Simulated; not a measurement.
Geometry optimisation, DFT PBE, scalar-relativistic, plane waves, PAW.

Input:

```yaml
accuracy: low
crystal:
  lattice:
    - [0.0, 4.348, 4.348]
    - [4.348, 0.0, 4.348]
    - [4.348, 4.348, 0.0]
  atoms:
    - { symbol: Si, position: [0.0, 0.0, 0.0] }
    - { symbol: C, position: [0.125, 0.125, 0.125] }
    - { symbol: Si, position: [0.0, 0.0, 0.5] }
    - { symbol: C, position: [0.125, 0.125, 0.625] }
    - { symbol: Si, position: [0.0, 0.5, 0.0] }
    - { symbol: C, position: [0.125, 0.625, 0.125] }
    - { symbol: Si, position: [0.0, 0.5, 0.5] }
    - { symbol: C, position: [0.125, 0.625, 0.625] }
    - { symbol: Si, position: [0.5, 0.0, 0.0] }
    - { symbol: C, position: [0.625, 0.125, 0.125] }
    - { symbol: Si, position: [0.5, 0.0, 0.5] }
    - { symbol: C, position: [0.625, 0.125, 0.625] }
    - { symbol: Si, position: [0.5, 0.5, 0.0] }
    - { symbol: C, position: [0.625, 0.625, 0.125] }
    - { symbol: Si, position: [0.5, 0.5, 0.5] }
    - { symbol: C, position: [0.625, 0.625, 0.625] }
    - { symbol: Li, position: [0.2613517, 0.2422471, 0.7628861], spin: 1.0 }
magnetization:
  spin_polarized: true
basis:
  ecutwfc: 420.0
kpoints:
  mp_grid: { grid: [2, 2, 2] }
hamiltonian:
  xc: pbe
  pseudopotentials: { kind: paw, paw: { folder: soft_1 } }
scf:
  occupations: { method: fermi_dirac, width: 0.02 }
  lower_state_search: "off"
relax:
  f_tol: 0.08
  max_steps: 25
  adjacent_minimum: "off"
```

Launched with:

```bash
$ dft run input.yaml --threads 1 --pin off --max-ram 3072MiB --backend cpu --events-out ev --progress --plain --runs-dir out
```

**Question.** Where does it end, and by what steps?

**Answer.** The run converged. The force dipped under the threshold on the way, but the program's further checks kept it going. Limits of this set-up: coarse k mesh, a small cell, in which the defect meets its images, a typed lattice constant that wasn't relaxed here, low accuracy level. After 12 steps the energy has fallen by 0.510 eV; Li17 moved furthest, 0.11 Å.

| step | energy less start (eV) | largest force component (eV/Å) | accepted |
| --- | --- | --- | --- |
| 0 | 0.0000 | 2.875 | yes |
| 1 | -0.3871 | 1.284 | yes |
| 2 | -0.4969 | 0.444 | yes |
| 3 | -0.5069 | 0.061 | yes |
| 4 | -0.5069 | 0.061 | yes |
| 5 | -0.5076 | 0.053 | yes |
| 6 | -0.0659 | 2.471 | no |
| 7 | -0.5083 | 0.065 | yes |
| 8 | -0.4812 | 0.576 | no |
| 9 | -0.5091 | 0.085 | yes |
| 10 | -0.5070 | 0.142 | no |
| 11 | -0.5103 | 0.040 | yes |
| 12 | -0.5104 | 0.015 | yes |

```xyz
17
Lattice="0.0000 4.3480 4.3480 4.3480 0.0000 4.3480 4.3480 4.3480 0.0000" Properties=species:S:1:pos:R:3
Si 0.009 0.014 -0.064
C 1.091 1.096 1.090
Si 2.169 2.174 -0.005
C 3.260 3.264 1.085
Si 2.235 0.009 2.177
C 3.254 1.096 3.265
Si 4.357 2.114 2.183
C 5.439 3.269 3.264
Si 0.003 2.239 2.177
C 1.091 3.259 3.265
Si 2.110 4.362 2.182
C 3.264 5.444 3.264
Si 2.173 2.179 4.347
C 3.259 3.264 5.432
Si 4.351 4.357 4.408
C 5.439 5.444 5.428
Li 4.347 4.350 2.172
```

Whether the end is a true minimum wasn't checked by a vibrational analysis.

The run took 84 s on 1 thread of AMD EPYC 7R43 64-Core Processor (Zen 3), with other jobs on the host, peak memory 0.54 GiB.
